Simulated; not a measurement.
# SiO₂ with one O vacancy: a line through an energy map

How does the energy of SiO₂ with one O vacancy (17 atoms in the cell, cell charge +2) vary with path of O12 from its site (0) to the vacancy (1), 2.596 Å, at shift of O12 across the path, along a normal = −0.500 Å?

Method: DFT LDA+D3(BJ), scalar-relativistic, plane waves, PAW.

35 further runs of the same task are left out: 35 set aside as unsound or not needed.

## Step 1: The system as given

It takes space group P3_221 (No. 154, trigonal). The conventional cell has a = 4.757 Å, b = 4.757 Å, c = 5.286 Å, α = 90.00°, β = 90.00°, γ = 120.00°. Si (site symmetry 2) is surrounded by 4 O at 1.61 Å. Around O (site symmetry 1) lie 2 Si at 1.61 Å.

Structure file:

```
CELL_PARAMETERS angstrom
4.75745 0.00000 0.00000
-2.37873 4.12008 0.00000
0.00000 0.00000 5.28639
ATOMIC_POSITIONS crystal
Si 0.45577 0.00000 0.66667
Si 0.00000 0.45577 0.33333
Si 0.54423 0.54423 0.00000
O 0.29013 0.40557 0.23189
O 0.59443 0.88456 0.89856
O 0.11544 0.70987 0.56522
O 0.40557 0.29013 0.76811
O 0.88456 0.59443 0.10144
O 0.70987 0.11544 0.43478
```

It is the result of an earlier relaxation at this level (volume 11.51 Å³/atom; gap on the mesh: 6.03 eV).

## Step 2: What is varied

Atoms count from 1 in the order of the input.

An atom moved over a plane that holds its own site and a neighbouring vacancy.

The axes are (1) path of O12 from its site (0) to the vacancy (1), 2.596 Å: 11 values from −0.125 to 1.125; (2) shift of O12 across the path, along a normal: 9 values from −0.500 Å.

Nothing else is relaxed (all other atoms held at the sites of the perfect crystal). Points are written as (first, second).

## Step 3: Grid point (0.000, −0.500 Å)

Input file input.yaml:

```yaml
crystal:
  lattice:
    - [-2.3787273191, 4.120076574, 0.0]
    - [0.0, 0.0, 5.2863858066]
    - [7.1361819573, 4.120076574, 0.0]
  atoms:
    - { symbol: Si, position: [0.7721166576, 0.6666666667, 0.2278833424] }
    - { symbol: Si, position: [0.2721166576, 0.6666666667, 0.7278833424] }
    - { symbol: Si, position: [0.9557666849, 0.3333333333, 0.5] }
    - { symbol: Si, position: [0.4557666849, 0.3333333333, 0.0] }
    - { symbol: Si, position: [0.2721166576, 0.0, 0.2721166576] }
    - { symbol: Si, position: [0.7721166576, 0.0, 0.7721166576] }
    - { symbol: O, position: [0.2605084505, 0.2318883812, 0.1450650674] }
    - { symbol: O, position: [0.7605084505, 0.2318883812, 0.6450650674] }
    - { symbol: O, position: [0.0873433758, 0.8985550478, 0.797213241] }
    - { symbol: O, position: [0.6521481737, 0.5652217145, 0.0577216916] }
    - { symbol: O, position: [0.1521481737, 0.5652217145, 0.5577216916] }
    - { symbol: O, position: [0.0635495835, 0.7940070765, 0.1460666308] }
    - { symbol: O, position: [0.5873433758, 0.7681116188, 0.702786759] }
    - { symbol: O, position: [0.1521481737, 0.1014449522, 0.4422783084] }
    - { symbol: O, position: [0.6521481737, 0.1014449522, 0.9422783084] }
    - { symbol: O, position: [0.7605084505, 0.4347782855, 0.3549349326] }
    - { symbol: O, position: [0.2605084505, 0.4347782855, 0.8549349326] }
total_charge: 2
basis:
  ecutwfc: 420
kpoints:
  mp_grid: { grid: [4, 4, 4] }
hamiltonian:
  xc: lda
  pseudopotentials: { kind: paw, paw: { folder: soft_1 } }
  dispersion: d3bj
scf:
  occupations: { method: gaussian, width: 0.05 }
output:
  forces: true
  stress: true
  eigenvalues: true
  write_density: true
  write_potential: true
  elf: true
  volumetric_format: npy
```

On the command line:

```sh
dft run input.yaml --threads 4 --pin off --max-ram 8192MiB --backend cpu --events-out ev --progress --plain --runs-dir out
```

What it wrote:

```text
Warning: <dir> the record states the generating functional pbe (its physics header spells it `PBE`), which answers neither for hamiltonian.xc's functional nor for the lda family's — results may be inconsistent (PPs are generated against a specific XC)
Warning: <dir> the record states the generating functional pbe (its physics header spells it `PBE`), which answers neither for hamiltonian.xc's functional nor for the lda family's — results may be inconsistent (PPs are generated against a specific XC)
Warning: the engine holds no damping parameters fitted to this dispersion correction and functional, so the run takes those fitted to pbe (hamiltonian.dispersion, under Limitations)
Warning: RAYON_NUM_THREADS=4 ignored (pool sized by the plan → 4); use --threads N
Engine: dft, x86_64-unknown-linux-gnu
Pseudopotentials: kind: paw
Pseudopotential: Si, paw, valence charge 4, recommended cutoff 420 eV (normal), <dir>
Pseudopotential: O, paw, valence charge 6, recommended cutoff 420 eV (normal), <dir>
Functional definition: SPW92
  exchange = slater_x
  correlation = pw_c
Crystal: 17 atoms, lattice volume = 207.238 Å³
Basis set: ecut = 420 eV, 4009 PW (Γ)
Bands: 61, of which v1, the nominal top of the filled ones, is band 44 counted from 1 (43 counted from 0)
Symmetry: 1 space group operations
Space group: P1 (ITA 1), of the structure as read, at distance tolerance 5.9e-5 Å
k-points: 36 of 64 (time reversal used)
Non-local potential: Si, projectors of the file, l = 0: 2, l = 1: 2, l = 2: 1
Non-local potential: O, projectors of the file, l = 0: 2, l = 1: 2, l = 2: 1
PAW form: soft (Blöchl's): semilocal exchange-correlation on the pseudo side does not see the compensation charge
PAW frozen core: Si, regenerated for the run's functional, and the local potential with it (the file was generated under x = pbe(κ = 0.804, μ = 0.2195149727645171), c = pbe(β = 0.06672455060314922))
PAW frozen core: O, regenerated for the run's functional, and the local potential with it (the file was generated under x = pbe(κ = 0.804, μ = 0.2195149727645171), c = pbe(β = 0.06672455060314922))
PAW one-centre angular grid: Si, 110 points (default); XC on 64 Gauss nodes
PAW one-centre angular grid: O, 110 points (default); XC on 64 Gauss nodes
Initial density: superposition of atomic densities (chi_scale 0.1, normalization cell, long waves kept (reshape's long-wave potential 0.36 eV rms))
Initial wavefunctions: pseudopotential atomic-orbital guess
Functional: x = slater, c = lda
SCF iter   1: F=—  HF=-9804.625375 eV  |F-HF|=—  |Δ(HF+E_count)|=         —  Δρ=1.71e-1  dr2=6.25e1  ethr=3.10e-3  ⟨swp⟩=6.0  Hψ=9949  notcnv=0  defer=112
preconditioner: auto → Resta (q_TF=auto, 2.365 Å⁻¹)  ε∞=2.9  [insulator: Δε(μ)=3.244 eV  Ē_g=17.553 eV  σ=0.050 eV  W_gap=1.00  n_scr=46 (ndim 8)  ℏωp=24.2 eV  f_vac=0.001  D(μ)=0.00/eV (n_scr^D=0)  ε∞_Penn≈2.9]
SCF iter   2: F=—  HF=-9787.430118 eV  |F-HF|=—  |Δ(HF+E_count)|=    1.72e1  Δρ=4.69e-2  dr2=5.65e0  ethr=3.10e-3  ⟨swp⟩=5.0  Hψ=5777  notcnv=0  defer=461
SCF iter   3: F=—  HF=-9787.113531 eV  |F-HF|=—  |Δ(HF+E_count)|=   3.17e-1  Δρ=5.36e-2  dr2=1.31e1  ethr=3.10e-3  ⟨swp⟩=4.2  Hψ=4056  notcnv=0  defer=458  recentre
SCF iter   4: F=—  HF=-9786.439858 eV  |F-HF|=—  |Δ(HF+E_count)|=   6.74e-1  Δρ=2.46e-2  dr2=2.04e0  ethr=3.10e-3  ⟨swp⟩=4.2  Hψ=3118  notcnv=0  defer=458
SCF iter   5: F=—  HF=-9786.151006 eV  |F-HF|=—  |Δ(HF+E_count)|=   2.89e-1  Δρ=4.93e-3  dr2=5.28e-2  ethr=2.32e-3  ⟨swp⟩=2.3  Hψ=2713  notcnv=0  defer=451
SCF iter   6: F=—  HF=-9786.143227 eV  |F-HF|=—  |Δ(HF+E_count)|=   7.78e-3  Δρ=1.10e-3  dr2=4.40e-3  ethr=6.00e-5  ⟨swp⟩=2.2  Hψ=3070  notcnv=0  defer=451
SCF iter   7: F=—  HF=-9786.143326 eV  |F-HF|=—  |Δ(HF+E_count)|=   9.86e-5  Δρ=2.86e-4  dr2=2.55e-4  ethr=5.00e-6  ⟨swp⟩=1.7  Hψ=1771  notcnv=0  defer=451
SCF iter   8: F=—  HF=-9786.143372 eV  |F-HF|=—  |Δ(HF+E_count)|=   4.60e-5  Δρ=1.07e-4  dr2=1.51e-5  ethr=2.90e-7  ⟨swp⟩=2.0  Hψ=2919  notcnv=0  defer=451
SCF iter   9: F=—  HF=-9786.143445 eV  |F-HF|=—  |Δ(HF+E_count)|=   7.33e-5  Δρ=3.29e-5  dr2=4.00e-6  ethr=1.71e-8  ⟨swp⟩=2.4  Hψ=3181  notcnv=0  defer=451
SCF iter  10: F=—  HF=-9786.143445 eV  |F-HF|=—  |Δ(HF+E_count)|=   3.66e-8  Δρ=1.25e-5  dr2=8.48e-7  ethr=4.54e-9  ⟨swp⟩=1.1  Hψ=1747  notcnv=0  defer=451
SCF iter  11: F=-9786.143445 eV  HF=-9786.143445 eV  |F-HF|=5.39e-9  |Δ(HF+E_count)|=   3.01e-8  Δρ=3.02e-6  dr2=1.48e-8  ethr=1.14e-10  ⟨swp⟩=22.3  Hψ=22608  notcnv=0
SCF 1 converged in 11 iterations: F = -9786.143445 eV  dr2 = 1.48e-8
SCF converged after 11 iterations
Free energy (F): -9786.143445 eV
Harris-Foulkes:  -9786.143445 eV  (|F-HF|=5.39e-9)
Internal energy: -9786.130844 eV  (E = F + TS)
E sigma→0 (E₀):  -9786.137145 eV
Entropy (-TS):   -0.012601 eV (-0.741 meV/atom)
Fermi energy:    2.887025 eV
--- Per-component energies (eV) ---
  E_band       = -357.953379
  E_kinetic    = 2109.784515
  E_local      = -5279.175259  (includes V_loc(G=0)·N_el)
  E_nonlocal   = 731.847345
  E_hartree    = 1926.401621
  E_xc         = -1093.556030
  E_vxc        = -1262.708304  (∫ρ·V_xc dr)
  E_paw        = -4586.631597  (= ΣΔE_a)
  E_vpaw       = -510.514959  (= ΣTr[D̂ρ^β])
  E_aug_tail   = 0.009211  (compensation charges beyond the density's cutoff)
  E_ewald      = -3593.714584
  E_disp       = -2.668185  (pairwise vdW)
  E_core_change = 1.572121  (= ΣΔE_core)
  E_smearing   = -0.012601  (= −TS)
  E_closure    = -0.000000  (closes the sum)
  E_deformation_potential = 25.031325  (in the stress; not in F)
  Σ components = -9786.143445   (vs F -9786.143445, Δ=0.00e0)
--- Forces (eV/Å), atoms counted from 1 ---
  atom   1  Si    -2.82992470     0.16957155    -1.57187267
  atom   2  Si     0.18027838    -0.04916782    -0.10011098
  atom   3  Si     1.58693834     1.38214049     0.91903709
  atom   4  Si    -1.04566640    -0.83376245    -0.44802538
  atom   5  Si    -0.47112016    -3.56561168     0.07778087
  atom   6  Si     0.02243491     0.12378692     0.00049094
  atom   7  O      0.60527316     1.08978601    -0.20435306
  atom   8  O     -0.38975954    -0.24516717     0.03545099
  atom   9  O     -0.02056827     0.21672920     0.01618733
  atom  10  O      0.82696625     0.10759254     0.80201126
  atom  11  O     -0.54300473    -0.45324470    -0.13206573
  atom  12  O      3.38729469     2.59551296     0.90923464
  atom  13  O     -0.27375224     0.05077152     0.04877833
  atom  14  O     -1.30604278     0.13994308    -1.73431447
  atom  15  O      0.57649498     0.16066441     0.27792046
  atom  16  O     -0.52620863    -0.88393966     1.19625450
  atom  17  O      0.22035198    -0.00556227    -0.09240587
  max |Σ_I F_I| component: 4.29e-5 eV/Å
--- Stress (GPa, compression-positive) ---
        0.038503      -0.233407      -1.387176
       -0.233407       1.499111       0.095853
       -1.387175       0.095854       0.959629
  P = ⅓ Tr σ = 0.8324 GPa (8.324 kbar)
--- Band table (eV; the first three rows and the last of 36) ---
  k-point 0: bands = ["-16.5724", "-15.7515", "-15.6858", "-15.4730", "-14.7921", "-14.6534", "-14.5097", "-14.1939", "-14.0714", "-13.8896", "-13.8005", "-5.6797", "-5.0113", "-4.7777", "-4.5874", "-3.2722", "-3.0483", "-2.4277", "-2.3468", "-2.1967", "-2.1075", "-1.6280", "-1.0587", "-0.7705", "-0.6280", "-0.1448", "-0.0134", "0.0428", "0.2716", "0.5035", "0.6069", "0.6270", "0.8238", "1.1759", "1.4127", "1.4930", "1.6755", "1.8066", "1.8773", "1.9696", "2.1458", "2.3663", "2.4956", "2.7569", "2.8956", "7.1789", "8.8173", "9.4126", "9.9143", "10.7447", "11.6643", "12.0936", "12.4984", "12.7030", "13.0452", "13.1464", "13.6758", "13.7641", "13.9315", "14.2552", "14.5117"]
  k-point 1: bands = ["-16.5323", "-15.9998", "-15.4877", "-15.4197", "-14.7910", "-14.6786", "-14.5091", "-14.2137", "-14.0735", "-13.8900", "-13.8003", "-5.6144", "-4.9869", "-4.8109", "-4.7094", "-3.1312", "-3.0204", "-2.4540", "-2.3984", "-2.2111", "-2.0726", "-1.7258", "-1.0583", "-0.8380", "-0.6044", "-0.0678", "0.0114", "0.0824", "0.2734", "0.3990", "0.6124", "0.7391", "0.9166", "1.1986", "1.2780", "1.4119", "1.7016", "1.7690", "1.8913", "1.9456", "2.1424", "2.3977", "2.5335", "2.7614", "2.8945", "7.1786", "8.7693", "9.4034", "10.0305", "10.8515", "11.5857", "11.9993", "12.4282", "12.7558", "12.9398", "13.1411", "13.5624", "13.7939", "13.9617", "14.2012", "14.3987"]
  k-point 2: bands = ["-16.4743", "-16.1434", "-15.4802", "-15.2895", "-14.7876", "-14.7147", "-14.5091", "-14.2338", "-14.0750", "-13.8905", "-13.8002", "-5.5315", "-4.9513", "-4.8830", "-4.8123", "-3.0245", "-2.8971", "-2.6261", "-2.3711", "-2.2222", "-2.0054", "-1.8615", "-1.0542", "-0.8894", "-0.5872", "-0.0310", "0.0139", "0.1629", "0.2090", "0.4914", "0.6163", "0.7615", "1.0497", "1.1164", "1.1843", "1.3265", "1.7211", "1.7349", "1.8943", "1.9552", "2.1273", "2.4029", "2.5936", "2.7577", "2.8925", "7.1783", "8.7226", "9.3973", "10.1666", "11.0171", "11.3667", "11.9478", "12.4202", "12.7395", "12.8114", "13.2962", "13.4278", "13.6719", "14.0549", "14.1519", "14.4062"]
  k-point 35: bands = ["-16.1884", "-16.0839", "-15.3293", "-15.1526", "-15.0532", "-14.9376", "-14.6756", "-14.2332", "-14.1272", "-13.9173", "-13.8990", "-5.7364", "-5.1343", "-4.4035", "-4.0830", "-3.5378", "-3.3295", "-2.5686", "-2.3353", "-2.0843", "-1.9728", "-1.8402", "-1.1571", "-0.7737", "-0.5229", "-0.2235", "-0.1320", "0.2340", "0.3196", "0.5479", "0.7240", "0.9088", "0.9735", "1.1582", "1.2484", "1.4485", "1.4799", "1.7407", "1.9585", "2.0298", "2.2675", "2.3272", "2.5711", "2.6254", "3.1246", "6.6092", "9.0522", "10.2357", "11.2717", "11.8224", "12.0023", "12.3762", "12.5220", "12.7969", "13.0941", "13.1178", "13.2577", "13.2861", "13.4037", "13.5121", "14.0472"]
```

Run time: 7.3 s. Hardware: 4 threads of Intel Xeon 6975P-C (Granite Rapids), shared host; peak memory 0.8 GiB.

Density in a lattice plane of the grid's cell (edges 5.29 and 8.24 Å, at 0.261 of the third edge), which holds Si and O.

Values in e/Å³, 12 rows by 8 columns:
```
0.05 0.04 0.26 2.12 1.83 0.19 0.06 0.08
0.24 0.05 0.29 4.89 4.62 0.54 0.29 0.53
0.21 0.04 0.07 0.44 0.71 0.21 0.34 0.58
0.05 0.02 0.02 0.08 0.38 0.51 0.22 0.14
0.05 0.08 0.05 0.17 1.50 1.71 0.23 0.04
0.45 1.03 0.24 0.15 0.77 0.80 0.11 0.06
0.96 2.17 0.36 0.06 0.08 0.07 0.04 0.12
0.40 0.53 0.14 0.03 0.01 0.02 0.07 0.20
0.14 0.59 0.62 0.14 0.02 0.04 0.18 0.36
0.33 2.34 7.12 0.78 0.06 0.08 0.33 0.41
0.11 0.95 2.91 0.53 0.07 0.05 0.16 0.13
0.03 0.10 0.26 0.28 0.16 0.04 0.03 0.02
```
Columns run along the first of these edges and rows up along the second, over one cell in 8 and 12 even steps from the bottom left corner. Atoms in the plane (fractional): Si at (0.67, 0.73), Si at (0.00, 0.27), O at (0.23, 0.15), O at (0.43, 0.85).

ELF in the same plane.

Values, 12 rows by 8 columns:
```
0.09 0.02 0.42 0.81 0.79 0.40 0.05 0.24
0.59 0.03 0.60 0.72 0.69 0.61 0.33 0.68
0.50 0.04 0.22 0.64 0.65 0.21 0.27 0.61
0.07 0.01 0.01 0.07 0.45 0.49 0.11 0.18
0.10 0.27 0.05 0.39 0.80 0.81 0.36 0.02
0.76 0.83 0.42 0.19 0.80 0.83 0.33 0.07
0.77 0.79 0.61 0.05 0.26 0.31 0.04 0.23
0.41 0.57 0.13 0.02 0.01 0.01 0.20 0.29
0.30 0.53 0.66 0.48 0.02 0.08 0.43 0.56
0.26 0.81 0.51 0.81 0.06 0.15 0.54 0.54
0.08 0.77 0.80 0.64 0.05 0.05 0.41 0.26
0.01 0.18 0.26 0.20 0.31 0.03 0.01 0.01
```
Columns run along the first of these edges and rows up along the second, over one cell in 8 and 12 even steps from the bottom left corner. Atoms in the plane (fractional): Si at (0.67, 0.73), Si at (0.00, 0.27), O at (0.23, 0.15), O at (0.43, 0.85).

Both are smooth fields of the valence electrons: close to the nuclei they are not physical.

Maxima of ELF outside the ion cores: 0.93 on the Si–Si line, 1.1 Å from Si; 0.88 beside O, off the lines to its neighbours, 0.6 Å from O; 0.87 on the O–Si line, 0.7 Å from O.

(Part 1 of 3 ends here.)
